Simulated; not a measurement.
# CrS2F2: single points with varied inputs

How do the results and run time of CrS2F2 respond when the settings are drawn wide?

The runs use an electronic-structure code, Gaussian basis; the settings change from run to run.

### 1 The molecule

The geometry comes from an earlier relaxation with r2SCAN-D4/def2-SVP; it is a stationary point.

5 atoms, charge 0, spin multiplicity 1.

Atoms are counted from 1 here; the program's logs count them from 0.

Bond lengths: Cr1–S2 1.982 Å, Cr1–S3 1.982 Å, Cr1–F4 1.691 Å, Cr1–F5 1.691 Å. Angles: S2–Cr1–S3 108.6°, S2–Cr1–F4 109.4°, S2–Cr1–F5 109.4°, S3–Cr1–F4 109.4°, S3–Cr1–F5 109.4°, F4–Cr1–F5 110.7°.

### 2 wPBEh/pcseg-2

This run has charge -1, multiplicity 2, a grid of angular degree 11.

in.yaml reads:

```yaml
crystal:
  periodic: [false, false, false]
  atoms:
    - {symbol: Cr, position_ang: [-0.063874, 0.000254, -0.044670]}
    - {symbol: S, position_ang: [-0.039485, -0.018069, 1.937375]}
    - {symbol: S, position_ang: [1.806674, 0.010919, -0.700695]}
    - {symbol: F, position_ang: [-0.855052, 1.394663, -0.583101]}
    - {symbol: F, position_ang: [-0.848263, -1.387768, -0.608919]}
basis:
  gaussian: {orbitals: pcseg-2, final_grid: {core_spheres: 5, valence_spheres: 4, degree: 11}}
total_charge: -1
magnetization: {spin_polarized: true, initial_magnetization: 1}
hamiltonian: {xc: {name: wPBEh}}
scf: {omitted_lower_state_checks: [starts]}
output: {forces: true}
```

Launch:

```sh
$ dft run in.yaml --threads 4 --pin off --events-out ev --progress --plain --max-ram 3916MiB
```

Standard output (excerpt; [...] marks lines left out):

```text
Functional definition: wPBEh
  name "wPBEh"
  cite "Heyd, Scuseria & Ernzerhof, J. Chem. Phys. 118, 8207 (2003) doi:10.1063/1.1564060"
  cite "Krukau, Vydrov, Izmaylov & Scuseria, J. Chem. Phys. 125, 224106 (2006) doi:10.1063/1.2404663"
  cite "Heyd & Scuseria, J. Chem. Phys. 120, 7274 (2004) doi:10.1063/1.1668634"
  cite "Ernzerhof & Perdew, J. Chem. Phys. 109, 3313 (1998) doi:10.1063/1.476928"
  cite "Perdew, Burke & Ernzerhof, Phys. Rev. Lett. 77, 3865 (1996) doi:10.1103/PhysRevLett.77.3865"
  parent pbe
[...]
1412 factors; their error is unknown
76 factors; integrals over basis functions are off by at most 3.2e-7 eV
[...]
mean field -55518.97897938 eV, -2040.2848453766 hartree, gradient 1.2e-5 eV, S^2 0.942662; 0 other end points of the search recorded, 0 dependent functions left out
[...]
reference -55518.97902642 eV, -2040.2848471053 hartree; 38, 37 occupied and 146, 147 virtual orbitals, 1412 factors
Total energy: -55518.97902642 eV, -2040.2848471053 hartree
Atom 0 at    -0.063874     0.000254    -0.044670 Å, force     1.162002    -0.004617     0.812690 eV/Å
Atom 1 at    -0.039485    -0.018069     1.937375 Å, force    -0.206922    -0.016891     1.763147 eV/Å
Atom 2 at     1.806674     0.010919    -0.700695 Å, force     1.585590     0.011241    -0.798149 eV/Å
Atom 3 at    -0.855052     1.394663    -0.583101 Å, force    -1.275166     1.976191    -0.870561 eV/Å
Atom 4 at    -0.848263    -1.387768    -0.608919 Å, force    -1.265504    -1.965925    -0.907126 eV/Å
Dipole moment:    -0.113421     0.000457    -0.079369 e Å
Checks for a lower state left out: starts
```

It took 13 s on 4 threads of Arm Neoverse V1, shared host; peak memory 1.1 GiB.

Largest force 2.508 eV/Å, ⟨S²⟩ 0.943. The spin excess of 0.19 shows a contaminated determinant.

### 3 B97/def2-TZVP

This run has the search for lower states set to off.

in.yaml reads:

```yaml
crystal:
  periodic: [false, false, false]
  atoms:
    - {symbol: Cr, position_ang: [-0.063874, 0.000254, -0.044670]}
    - {symbol: S, position_ang: [-0.039485, -0.018069, 1.937375]}
    - {symbol: S, position_ang: [1.806674, 0.010919, -0.700695]}
    - {symbol: F, position_ang: [-0.855052, 1.394663, -0.583101]}
    - {symbol: F, position_ang: [-0.848263, -1.387768, -0.608919]}
basis:
  gaussian: {orbitals: def2-TZVP}
hamiltonian: {xc: {name: B97}}
scf: {lower_state_search: off}
```

Same command.

Standard output (excerpt; [...] marks lines left out):

```text
Functional definition: B97
  name "B97"
  cite "Becke, J. Chem. Phys. 107, 8554 (1997) doi:10.1063/1.475007"
[...]
      + integral(e_c_pw_opposite_spin*poly(b97_u_opposite, cos0, cos1, cos2))
[...]
1340 factors; their error is unknown
[...]
mean field -55524.02124726 eV, -2040.4701453036 hartree, gradient 1.9e-6 eV, S^2 0.000000; 0 other end points of the search recorded, 0 dependent functions left out
reference -55524.02127628 eV, -2040.4701463701 hartree; 37, 37 occupied and 144, 144 virtual orbitals, 1340 factors
Total energy: -55524.02127628 eV, -2040.4701463701 hartree
Checks for a lower state left out: stability, starts, cluster_reference, orbital_swaps, neighbouring_geometries, increment
```

Wall time 3.7 s (4 threads of Arm Neoverse V1, shared host).

### 4 wB97/def2-TZVP

Set apart from the defaults: atoms shaken by 0.15 Å, a grid of angular degree 11.

in.yaml reads:

```yaml
crystal:
  periodic: [false, false, false]
  atoms:
    - {symbol: Cr, position_ang: [-0.127778, 0.156492, -0.006978]}
    - {symbol: S, position_ang: [-0.093632, -0.150557, 2.012358]}
    - {symbol: S, position_ang: [1.971662, -0.223824, -0.587426]}
    - {symbol: F, position_ang: [-0.819494, 1.265132, -0.558926]}
    - {symbol: F, position_ang: [-0.801574, -1.700177, -0.750343]}
basis:
  gaussian: {orbitals: def2-TZVP, final_grid: {core_spheres: 5, valence_spheres: 4, degree: 11}}
hamiltonian: {xc: {name: wB97}}
output: {forces: true}
```

The command is unchanged.

Standard output (excerpt; [...] marks lines left out):

```text
Functional definition: wB97
  name "wB97"
  cite "Chai & Head-Gordon, J. Chem. Phys. 128, 084106 (2008) doi:10.1063/1.2834918"
  cite "Becke, J. Chem. Phys. 107, 8554 (1997) doi:10.1063/1.475007"
[...]
  # The coefficients of nought are those of the uniform gas.
[...]
      + integral(e_c_pw_opposite_spin*poly(b97_u_opposite, 1, cos1, cos2, cos3, cos4))
1263 factors; their error is unknown
338 factors; integrals over basis functions are off by at most 1.9e-5 eV
[...]
mean field -55525.86682793 eV, -2040.5379691420 hartree, gradient 8.0e-5 eV, S^2 0.000000; 0 other end points of the search recorded, 0 dependent functions left out
[...]
reference -55525.86681690 eV, -2040.5379687368 hartree; 37, 37 occupied and 144, 144 virtual orbitals, 1263 factors
Total energy: -55525.86681690 eV, -2040.5379687368 hartree
Atom 0 at    -0.127778     0.156492    -0.006978 Å, force    12.545211   -19.875870     7.126113 eV/Å
Atom 1 at    -0.093632    -0.150557     2.012358 Å, force    -0.439025     0.972342    -2.733471 eV/Å
Atom 2 at     1.971662    -0.223824    -0.587426 Å, force    -4.214933     1.236401     0.998076 eV/Å
Atom 3 at    -0.819494     1.265132    -0.558926 Å, force    -8.740941    14.243297    -6.619686 eV/Å
Atom 4 at    -0.801574    -1.700177    -0.750343 Å, force     0.849688     3.423830     1.228968 eV/Å
Dipole moment:     0.120522     0.735485     0.224462 e Å
```

Wall time 4.1 s (4 threads of Arm Neoverse V1, shared host).

Largest force 24.560 eV/Å, dipole 3.74 D.

### 5 r2SCAN50/def2-mTZVP

This run has atoms shaken by 0.03 Å, high accuracy.

in.yaml reads:

```yaml
crystal:
  periodic: [false, false, false]
  atoms:
    - {symbol: Cr, position_ang: [-0.074148, 0.023420, -0.024014]}
    - {symbol: S, position_ang: [-0.097321, 0.000131, 1.969363]}
    - {symbol: S, position_ang: [1.843001, 0.036470, -0.657811]}
    - {symbol: F, position_ang: [-0.858986, 1.348451, -0.572085]}
    - {symbol: F, position_ang: [-0.890534, -1.416278, -0.620852]}
basis:
  gaussian: {orbitals: def2-mTZVP}
hamiltonian: {xc: {name: r2SCAN50}}
accuracy: high
scf: {omitted_lower_state_checks: [starts]}
output: {forces: true}
```

The command is unchanged.

Standard output (excerpt; [...] marks lines left out):

```text
Functional definition: r2SCAN50
  name "r2SCAN50"
  cite "Bursch, Neugebauer, Ehlert & Grimme, J. Chem. Phys. 156, 134105 (2022) doi:10.1063/5.0086040"
  cite "Furness, Kaplan, Ning, Perdew & Sun, J. Phys. Chem. Lett. 11, 8208 (2020) doi:10.1021/acs.jpclett.0c02405"
  cite "Furness, Kaplan, Ning, Perdew & Sun, J. Phys. Chem. Lett. 11, 9248 (2020) doi:10.1021/acs.jpclett.0c03077"
  parent r2scan
[...]
2154 factors; integrals over basis functions are off by at most 5.8e-9 eV
[...]
mean field -55519.20614571 eV, -2040.2931935854 hartree, gradient 7.4e-8 eV, S^2 0.000000; 0 other end points of the search recorded, 0 dependent functions left out
[...]
reference -55519.20614667 eV, -2040.2931936204 hartree; 37, 37 occupied and 78, 78 virtual orbitals, 2154 factors
Total energy: -55519.20614667 eV, -2040.2931936204 hartree
Atom 0 at    -0.074148     0.023420    -0.024014 Å, force     1.942667    -2.952717     0.962005 eV/Å
Atom 1 at    -0.097321     0.000131     1.969363 Å, force     0.133124     0.019382    -1.858064 eV/Å
Atom 2 at     1.843001     0.036470    -0.657811 Å, force    -2.239003    -0.032827     0.825070 eV/Å
Atom 3 at    -0.858986     1.348451    -0.572085 Å, force    -0.785977     1.413967    -0.576461 eV/Å
Atom 4 at    -0.890534    -1.416278    -0.620852 Å, force     0.949189     1.552195     0.647450 eV/Å
Dipole moment:     0.301604     0.133317     0.252920 e Å
Checks for a lower state left out: starts
```

Run time: 19 s. Hardware: 4 threads of Arm Neoverse V1, shared host; peak memory 0.59 GiB.

Largest force 3.663 eV/Å, dipole 2.00 D.

### 6 The runs in one table

| level | charge | multiplicity | geometry | functions | energy (eV) | time |
| --- | --- | --- | --- | --- | --- | --- |
| wPBEh/pcseg-2 | -1 | 2 | relaxed | 184 | -55518.979 | 13 s |
| B97/def2-TZVP | 0 | 1 | relaxed | 181 | -55524.021 | 3.7 s |
| wB97/def2-TZVP | 0 | 1 | shaken | 181 | -55525.867 | 4.1 s |
| r2SCAN50/def2-mTZVP | 0 | 1 | shaken | 115 | -55519.206 | 19 s |

### 7 What came out

```
quantity                      value
    runs                          4
quickest       B97/def2-TZVP, 3.7 s
 slowest  r2SCAN50/def2-mTZVP, 19 s
```

The runs differ in state or geometry as well as level, so their energies can't be set against each other. Run time spans a factor of 5, from B97/def2-TZVP to r2SCAN50/def2-mTZVP. The jobs differ in tasks and options as well as level.
